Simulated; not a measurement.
# HSO3F: single points about a listed cell, part 2 of 3

A set of self-consistent runs on HSO3F under further strains and shifts, distortions that keep the symmetry, to map its energy surface near the listed cell.

DFT PBE+D3(BJ), scalar-relativistic, plane waves, PAW. The steps go on from the part before.

## 4. A change within the space group

What differs from the listed cell: strain xx, yy, zz, yz, xz, xy = -3.0, +6.3, -2.4, +0.0, +0.0, +0.0 %; atoms moved by 0.06 Å root mean square, at most 0.08 Å.

input.yaml

```yaml
crystal:
  lattice:
    - [5.7974475636, 0.0, 0.0]
    - [0.0, 8.8428313335, 0.0]
    - [0.0, 0.0, 8.9973019424]
  atoms:
    - { symbol: H, position: [0.1866575855, 0.6359564425, 0.7328206228] }
    - { symbol: H, position: [0.3133424145, 0.3640435575, 0.2328206228] }
    - { symbol: H, position: [0.6866575855, 0.8640435575, 0.2671793772] }
    - { symbol: H, position: [0.8133424145, 0.1359564425, 0.7671793772] }
    - { symbol: S, position: [0.7915005454, 0.534138268, 0.0404815262] }
    - { symbol: S, position: [0.7084994546, 0.465861732, 0.5404815262] }
    - { symbol: S, position: [0.2915005454, 0.965861732, 0.9595184738] }
    - { symbol: S, position: [0.2084994546, 0.034138268, 0.4595184738] }
    - { symbol: O, position: [0.7830992857, 0.1386057648, 0.8787328385] }
    - { symbol: O, position: [0.7169007143, 0.8613942352, 0.3787328385] }
    - { symbol: O, position: [0.2830992857, 0.3613942352, 0.1212671615] }
    - { symbol: O, position: [0.2169007143, 0.6386057648, 0.6212671615] }
    - { symbol: O, position: [0.8444200857, 0.5331550081, 0.8939228654] }
    - { symbol: O, position: [0.6555799143, 0.4668449919, 0.3939228654] }
    - { symbol: O, position: [0.3444200857, 0.9668449919, 0.1060771346] }
    - { symbol: O, position: [0.1555799143, 0.0331550081, 0.6060771346] }
    - { symbol: O, position: [0.7967659326, 0.6966016169, 0.1121937709] }
    - { symbol: O, position: [0.7032340674, 0.3033983831, 0.6121937709] }
    - { symbol: O, position: [0.2967659326, 0.8033983831, 0.8878062291] }
    - { symbol: O, position: [0.2032340674, 0.1966016169, 0.3878062291] }
    - { symbol: F, position: [0.3123099673, 0.529100076, 0.0902217213] }
    - { symbol: F, position: [0.1876900327, 0.470899924, 0.5902217213] }
    - { symbol: F, position: [0.8123099673, 0.970899924, 0.9097782787] }
    - { symbol: F, position: [0.6876900327, 0.029100076, 0.4097782787] }
basis:
  ecutwfc: 420
kpoints:
  mp_grid: { grid: [6, 4, 4] }
hamiltonian:
  xc: pbe
  dispersion: d3bj
scf:
  occupations: { method: gaussian, width: 0.02 }
output:
  forces: true
  stress: true
  eigenvalues: true
  write_density: true
  write_potential: true
  elf: true
  volumetric_format: npy
```

On the command line:

```
$ dft run input.yaml --threads 4 --pin off --max-ram 7168MiB --backend cpu --events-out ev --progress --plain --runs-dir out
```

Standard output:

```text
Warning: RAYON_NUM_THREADS=4 ignored (pool sized by the plan → 4); use --threads N
Engine: dft, aarch64-unknown-linux-gnu
Pseudopotentials: kind: paw
Pseudopotential: H, paw, valence charge 1, recommended cutoff 420 eV (normal), H.paw
Pseudopotential: S, paw, valence charge 6, recommended cutoff 420 eV (normal), S.paw
Pseudopotential: O, paw, valence charge 6, recommended cutoff 420 eV (normal), O.paw
Pseudopotential: F, paw, valence charge 7, recommended cutoff 420 eV (normal), F.paw
Functional definition: PBE
  parameter kappa = 0.804
  parameter beta = 0.06672455060314922
  exchange = pbe_x(kappa = kappa, mu = beta*pi^2/3)
  correlation = pbe_c(beta = beta)
Crystal: 24 atoms, lattice volume = 461.254 Å³
Basis set: ecut = 420 eV, 9013 PW (Γ), exchange–correlation on 80×120×128 points (8 copies of the dense FFT grid, shifted against one another)
Bands: 88, of which v1, the nominal top of the filled ones, is band 64 counted from 1 (63 counted from 0)
Symmetry: 4 space group operations
Space group: P212121 (ITA 19), of the structure as read, at distance tolerance 7.7e-5 Å
k-points: 36 of 96 (time reversal used)
Non-local potential: H, projectors of the file, l = 0: 2, l = 1: 1
Non-local potential: S, projectors of the file, l = 0: 2, l = 1: 2, l = 2: 2
Non-local potential: O, projectors of the file, l = 0: 2, l = 1: 2, l = 2: 1
Non-local potential: F, projectors of the file, l = 0: 2, l = 1: 2, l = 2: 1
PAW form: soft (Blöchl's): semilocal exchange-correlation on the pseudo side does not see the compensation charge
PAW one-centre angular grid: H, 110 points (default); XC on 64 Gauss nodes
PAW one-centre angular grid: S, 110 points (default); XC on 64 Gauss nodes
PAW one-centre angular grid: O, 110 points (default); XC on 64 Gauss nodes
PAW one-centre angular grid: F, 110 points (default); XC on 64 Gauss nodes
Initial density: superposition of atomic densities (neutral atoms: chi_scale 0, normalization atom), corrected by the library's trained network
Initial wavefunctions: pseudopotential atomic-orbital guess
Functional: x = pbe(κ = 0.804, μ = 0.2195149727645171), c = pbe(β = 0.06672455060314922)
SCF iter   1: F=—  HF=-13688.816908 eV  |F-HF|=—  |Δ(HF+E_count)|=         —  Δρ=5.64e-3  dr2=6.04e-2  ethr=1.77e-3  ⟨swp⟩=6.1  Hψ=14345  notcnv=0  defer=130
preconditioner: auto → Resta (q_TF=auto, 2.203 Å⁻¹)  ε∞=2.9  [insulator: Δε(μ)=3.013 eV  Ē_g=14.266 eV  σ=0.020 eV  W_gap=1.00  n_scr=72 (ndim 8)  ℏωp=19.6 eV  f_vac=0.314  D(μ)=0.00/eV (n_scr^D=0)  ε∞_Penn≈2.9  vacuum switching on, ρ_ref=1.5e-2 e/Å³]
SCF iter   2: F=—  HF=-13688.797857 eV  |F-HF|=—  |Δ(HF+E_count)|=   1.91e-2  Δρ=2.93e-3  dr2=1.86e-2  ethr=4.72e-5  ⟨swp⟩=2.4  Hψ=5619  notcnv=0  defer=576
SCF iter   3: F=—  HF=-13688.800450 eV  |F-HF|=—  |Δ(HF+E_count)|=   2.59e-3  Δρ=1.93e-3  dr2=1.20e-2  ethr=1.46e-5  ⟨swp⟩=2.0  Hψ=4896  notcnv=0  defer=576
SCF iter   4: F=—  HF=-13688.799746 eV  |F-HF|=—  |Δ(HF+E_count)|=   7.04e-4  Δρ=3.99e-4  dr2=5.54e-4  ethr=9.39e-6  ⟨swp⟩=2.8  Hψ=4783  notcnv=0  defer=576
SCF iter   5: F=—  HF=-13688.799738 eV  |F-HF|=—  |Δ(HF+E_count)|=   7.62e-6  Δρ=2.23e-4  dr2=1.90e-4  ethr=4.33e-7  ⟨swp⟩=2.0  Hψ=4244  notcnv=0  defer=576
SCF iter   6: F=—  HF=-13688.799729 eV  |F-HF|=—  |Δ(HF+E_count)|=   9.43e-6  Δρ=7.56e-5  dr2=1.73e-5  ethr=1.48e-7  ⟨swp⟩=2.9  Hψ=4588  notcnv=0  defer=576
SCF iter   7: F=—  HF=-13688.799254 eV  |F-HF|=—  |Δ(HF+E_count)|=   4.74e-4  Δρ=3.07e-5  dr2=3.45e-6  ethr=1.35e-8  ⟨swp⟩=2.0  Hψ=4752  notcnv=0  defer=576
SCF iter   8: F=—  HF=-13688.799256 eV  |F-HF|=—  |Δ(HF+E_count)|=   1.52e-6  Δρ=1.04e-5  dr2=3.81e-7  ethr=2.70e-9  ⟨swp⟩=2.0  Hψ=4558  notcnv=0  defer=576
SCF iter   9: F=-13688.799256 eV  HF=-13688.799256 eV  |F-HF|=1.14e-8  |Δ(HF+E_count)|=   2.59e-7  Δρ=3.63e-6  dr2=3.65e-8  ethr=7.81e-11  ⟨swp⟩=16.2  Hψ=24087  notcnv=0
SCF 1 converged in 9 iterations: F = -13688.799256 eV  dr2 = 3.65e-8
WARN: The input density's exchange-correlation potential varies sharply where the density is thin. Do not read a vacuum level from v_tot or v_xc, or from such a field of the output density. On a cell that repeats whose density bears no net charge and no dipole along the vacuum's axis use v_es (v_loc + v_h of the components); under efield.dipole_correction with no amplitude use v_es + v_field, which holds any external_charges[].barrier, or the levels of the report's work_function block, which leave it out; under a non-zero efield.amplitude the vacuum is tilted and has no level; on a cell that repeats and bears such a dipole with no correction it is tilted too, and efield.dipole_correction with no amplitude gives each side of its ramp a level where efield: is served; in a cell that repeats whose density bears a net charge (total_charge, or a fill off its count) it is curved and has none; of a slab under crystal.periodic whose density bears no net charge use v_es, which has a level on each side, short of where the two are joined; of another it falls or rises all the way out and has none; of a slab beside external_charges read slab_vacuum_level instead, which it has where they leave it neutral. The grid or the basis barely resolves most such structure, and the values can differ between equally converged runs; as a rule a tighter scf.convergence.dr2_threshold does not remove it. Where the density itself ripples (under the LDA too) a higher basis.ecutwfc lessens it. The files hold the spikes' plane waves up to the density's cutoff. Files: v_tot and the like, and their columns of v_z.tsv (output.write_potential); v_xc and the like, and their columns of v_comp_z.tsv (output.write_potential_components); where files of the output density stand in their place, no point of their own thin density is over the threshold below, and this is of outcome.potential() and, of a run that writes arrays (npy), the arrays of these names. Measured: with its Gaussian average of σ = 0.25 Å subtracted twice, the exchange-correlation potential is over 0.1 eV at 804 of the grid points where the equally averaged density (valence and model cores) is under 1e-3 e/Å³, and 1.69 eV at the most among them, at an averaged density of 6.9e-4 e/Å³. See output.write_potential in the manual, Limitations
SCF converged after 9 iterations
Free energy (F): -13688.799256 eV
Harris-Foulkes:  -13688.799256 eV  (|F-HF|=1.14e-8)
Internal energy: -13688.799256 eV  (E = F + TS)
E sigma→0 (E₀):  -13688.799256 eV
Fermi energy:    -0.862753 eV
--- Per-component energies (eV) ---
  E_band       = -1266.743207
  E_kinetic    = 3371.768407
  E_local      = -11524.873481  (includes V_loc(G=0)·N_el)
  E_nonlocal   = 994.686562
  E_hartree    = 4249.750709
  E_xc         = -1604.242884
  E_vxc        = -1901.101571  (∫ρ·V_xc dr)
  E_paw        = -5094.479731  (= ΣΔE_a)
  E_vpaw       = -706.752545  (= ΣTr[D̂ρ^β])
  E_aug_tail   = 0.031752  (compensation charges beyond the density's cutoff)
  E_ewald      = -4080.233255
  E_disp       = -1.207335  (pairwise vdW)
  E_smearing   = -0.000000  (= −TS)
  E_closure    = -0.000000  (closes the sum)
  Σ components = -13688.799256   (vs F -13688.799256, Δ=0.00e0)
--- Forces (eV/Å), atoms counted from 1 ---
  atom   1  H      0.26828184     0.15497110    -1.13795129
  atom   2  H     -0.26828184    -0.15497110    -1.13795129
  atom   3  H      0.26828184    -0.15497110     1.13795129
  atom   4  H     -0.26828184     0.15497110     1.13795129
  atom   5  S     -1.52107741     4.61379986     9.24461734
  atom   6  S      1.52107741    -4.61379986     9.24461734
  atom   7  S     -1.52107741    -4.61379986    -9.24461734
  atom   8  S      1.52107741     4.61379986    -9.24461734
  atom   9  O      0.31638515    -1.34532935    -0.95854957
  atom  10  O     -0.31638515     1.34532935    -0.95854957
  atom  11  O      0.31638515     1.34532935     0.95854957
  atom  12  O     -0.31638515    -1.34532935     0.95854957
  atom  13  O      1.76180606    -0.45899599    -7.77025218
  atom  14  O     -1.76180606     0.45899599    -7.77025218
  atom  15  O      1.76180606     0.45899599     7.77025218
  atom  16  O     -1.76180606    -0.45899599     7.77025218
  atom  17  O     -0.17778522    -3.93011192    -1.41752328
  atom  18  O      0.17778522     3.93011192    -1.41752328
  atom  19  O     -0.17778522     3.93011192     1.41752328
  atom  20  O      0.17778522    -3.93011192     1.41752328
  atom  21  F     -0.14095769    -1.36548250     0.23976795
  atom  22  F      0.14095769     1.36548250     0.23976795
  atom  23  F     -0.14095769     1.36548250    -0.23976795
  atom  24  F      0.14095769    -1.36548250    -0.23976795
  max |Σ_I F_I| component: 3.89e-16 eV/Å
--- Stress (GPa, compression-positive) ---
        0.578697       0.000000       0.000000
        0.000000     -11.513989       0.000000
        0.000000       0.000000      10.843171
  P = ⅓ Tr σ = -0.0307 GPa (-0.307 kbar)
--- Band table (eV; the first three rows and the last of 36) ---
  k-point 0: bands = ["-25.6070", "-25.6038", "-25.6022", "-25.6016", "-24.2641", "-24.2592", "-24.2514", "-24.2448", "-19.9496", "-19.9169", "-19.8957", "-19.8944", "-19.3555", "-19.3450", "-19.3344", "-19.3340", "-10.8551", "-10.8041", "-10.6709", "-10.6206", "-8.6908", "-8.6870", "-8.6417", "-8.6313", "-7.5472", "-7.5002", "-7.4340", "-7.4011", "-7.2452", "-7.1561", "-7.1103", "-7.0867", "-7.0697", "-7.0437", "-6.8608", "-6.8457", "-6.8285", "-6.8058", "-6.5604", "-6.5047", "-5.7623", "-5.7555", "-5.7309", "-5.7264", "-4.2577", "-4.2503", "-4.2330", "-4.1720", "-3.5916", "-3.4868", "-3.4675", "-3.4571", "-3.2211", "-3.2164", "-3.2091", "-3.0331", "-2.6044", "-2.5715", "-2.5287", "-2.4763", "-2.4219", "-2.4024", "-2.3971", "-2.3541", "0.6286", "0.6366", "0.6773", "0.7021", "0.9210", "1.0100", "1.0207", "1.0889", "4.3641", "4.5794", "4.8794", "5.0284", "5.1341", "5.3325", "5.3677", "5.3781", "6.7862", "6.8811", "6.9781", "6.9832", "7.4246", "7.9607", "8.0125", "8.1099"]
  k-point 1: bands = ["-25.6064", "-25.6034", "-25.6030", "-25.6017", "-24.2623", "-24.2571", "-24.2533", "-24.2469", "-19.9432", "-19.9123", "-19.9078", "-19.8937", "-19.3539", "-19.3465", "-19.3342", "-19.3339", "-10.8304", "-10.7789", "-10.7005", "-10.6493", "-8.6895", "-8.6872", "-8.6411", "-8.6333", "-7.5401", "-7.5041", "-7.4241", "-7.3948", "-7.2289", "-7.1386", "-7.1362", "-7.0848", "-7.0409", "-6.9853", "-6.8758", "-6.8605", "-6.8420", "-6.7642", "-6.6350", "-6.5588", "-5.7575", "-5.7481", "-5.7343", "-5.7273", "-4.2481", "-4.2479", "-4.2315", "-4.1829", "-3.5768", "-3.5033", "-3.4635", "-3.4548", "-3.2251", "-3.2062", "-3.1669", "-3.0486", "-2.6094", "-2.5841", "-2.5188", "-2.4786", "-2.4186", "-2.4074", "-2.4031", "-2.3664", "0.6309", "0.6367", "0.6778", "0.6953", "0.9335", "1.0039", "1.0215", "1.0773", "4.4344", "4.6308", "4.8194", "4.8988", "5.2652", "5.2863", "5.4180", "5.5058", "6.6475", "6.6938", "6.8807", "7.0635", "7.3811", "7.8834", "7.9381", "8.0072"]
  k-point 2: bands = ["-25.6048", "-25.6048", "-25.6025", "-25.6025", "-24.2578", "-24.2578", "-24.2520", "-24.2520", "-19.9267", "-19.9267", "-19.9019", "-19.9019", "-19.3502", "-19.3502", "-19.3339", "-19.3339", "-10.7678", "-10.7678", "-10.7159", "-10.7159", "-8.6877", "-8.6877", "-8.6380", "-8.6380", "-7.5212", "-7.5212", "-7.4028", "-7.4028", "-7.1885", "-7.1885", "-7.0961", "-7.0961", "-6.9581", "-6.9581", "-6.8860", "-6.8860", "-6.7908", "-6.7908", "-6.6704", "-6.6704", "-5.7449", "-5.7449", "-5.7349", "-5.7349", "-4.2436", "-4.2436", "-4.2104", "-4.2104", "-3.5406", "-3.5406", "-3.4562", "-3.4562", "-3.2100", "-3.2100", "-3.0965", "-3.0965", "-2.6062", "-2.6062", "-2.4956", "-2.4956", "-2.4139", "-2.4139", "-2.3928", "-2.3928", "0.6350", "0.6350", "0.6833", "0.6833", "0.9666", "0.9666", "1.0494", "1.0494", "4.6081", "4.6081", "4.7685", "4.7685", "5.3355", "5.3355", "5.5251", "5.5251", "6.5453", "6.5453", "6.8661", "6.8661", "7.6534", "7.6534", "7.9074", "7.9074"]
  k-point 35: bands = ["-25.6009", "-25.6009", "-25.6009", "-25.6009", "-24.2584", "-24.2584", "-24.2584", "-24.2584", "-19.9137", "-19.9137", "-19.9137", "-19.9137", "-19.3437", "-19.3437", "-19.3437", "-19.3437", "-10.7667", "-10.7667", "-10.7667", "-10.7667", "-8.6600", "-8.6600", "-8.6600", "-8.6600", "-7.3562", "-7.3562", "-7.3562", "-7.3562", "-7.0982", "-7.0982", "-7.0982", "-7.0982", "-6.9326", "-6.9326", "-6.9326", "-6.9326", "-6.7095", "-6.7095", "-6.7095", "-6.7095", "-5.8601", "-5.8601", "-5.8601", "-5.8601", "-4.2344", "-4.2344", "-4.2344", "-4.2344", "-3.5258", "-3.5258", "-3.5258", "-3.5258", "-3.1042", "-3.1042", "-3.1042", "-3.1042", "-2.5480", "-2.5480", "-2.5480", "-2.5480", "-2.4280", "-2.4280", "-2.4280", "-2.4280", "0.6759", "0.6759", "0.6759", "0.6759", "0.8641", "0.8641", "0.8641", "0.8641", "4.8404", "4.8404", "4.8404", "4.8404", "5.6303", "5.6303", "5.6303", "5.6303", "6.4441", "6.4441", "6.4441", "6.4441", "7.4347", "7.4347", "7.4347", "7.4347"]
```

Run time: 92 s. Hardware: 4 threads of Arm Neoverse N1, shared host; peak memory 1.6 GiB.

Density in a lattice plane of the grid's cell (edges 8.84 and 9.00 Å, at 0.203 of the third edge), which holds H and S and O and F.

Ten even steps from '0' (0.00 e/Å³) to '9' (11.65 e/Å³):
```
000000000000000000000000
000000000000000000011000
000000000000000000011000
000000000000000000000000
000000000000000000000000
000000000000000110000000
121000000002101430000000
342000000029611441000000
221000000015400110000000
000000000000000000000000
000111000000000000000000
101146200000000000000000
000134100000000000000000
000000000000000000000000
000000000000000000000000
000000000000000000000000
000000001200000000000000
000000002200010000000000
000000000000000000000000
000000000000000000000000
```
Columns run along the first of these edges and rows up along the second, over one cell in 24 and 20 even steps from the bottom left corner. Atoms in the plane (fractional): H at (0.64, 0.73), S at (0.03, 0.46), O at (0.64, 0.62), O at (0.20, 0.39), F at (0.47, 0.59).

ELF in the same plane.

Values, 12 rows by 12 columns:
```
0.96 0.95 0.19 0.00 0.01 0.00 0.01 0.00 0.19 0.80 0.74 0.66
0.57 0.42 0.02 0.00 0.00 0.00 0.00 0.05 0.04 0.74 0.81 0.25
0.07 0.10 0.02 0.00 0.01 0.13 0.03 0.82 0.94 0.04 0.27 0.02
0.87 0.86 0.42 0.00 0.10 0.78 0.63 0.56 0.73 0.14 0.00 0.46
0.74 0.77 0.18 0.01 0.07 0.73 0.58 0.55 0.87 0.53 0.01 0.48
0.37 0.43 0.36 0.58 0.01 0.56 0.73 0.08 0.60 0.15 0.04 0.50
0.92 0.63 0.61 0.87 0.36 0.01 0.07 0.00 0.01 0.00 0.33 0.97
0.74 0.35 0.86 0.84 0.09 0.01 0.00 0.00 0.00 0.00 0.07 0.74
0.01 0.04 0.45 0.08 0.34 0.41 0.02 0.06 0.00 0.00 0.00 0.01
0.61 0.13 0.00 0.13 0.82 0.64 0.32 0.59 0.04 0.00 0.13 0.56
0.62 0.21 0.00 0.44 0.91 0.57 0.71 0.76 0.04 0.01 0.07 0.56
0.67 0.58 0.03 0.08 0.51 0.06 0.45 0.36 0.01 0.40 0.32 0.59
```
Columns run along the first of these edges and rows up along the second, over one cell in 12 and 12 even steps from the bottom left corner. Atoms in the plane (fractional): H at (0.64, 0.73), S at (0.03, 0.46), O at (0.64, 0.62), O at (0.20, 0.39), F at (0.47, 0.59).

Both are smooth fields of the valence electrons: close to the nuclei they are not physical.

Maxima of ELF outside the ion cores: 1.00 at H; 0.99 beside S, off the lines to its neighbours, 0.8 Å from S; 0.95 beside O, off the lines to its neighbours, 0.7 Å from O.

[end of part 2 of 3]
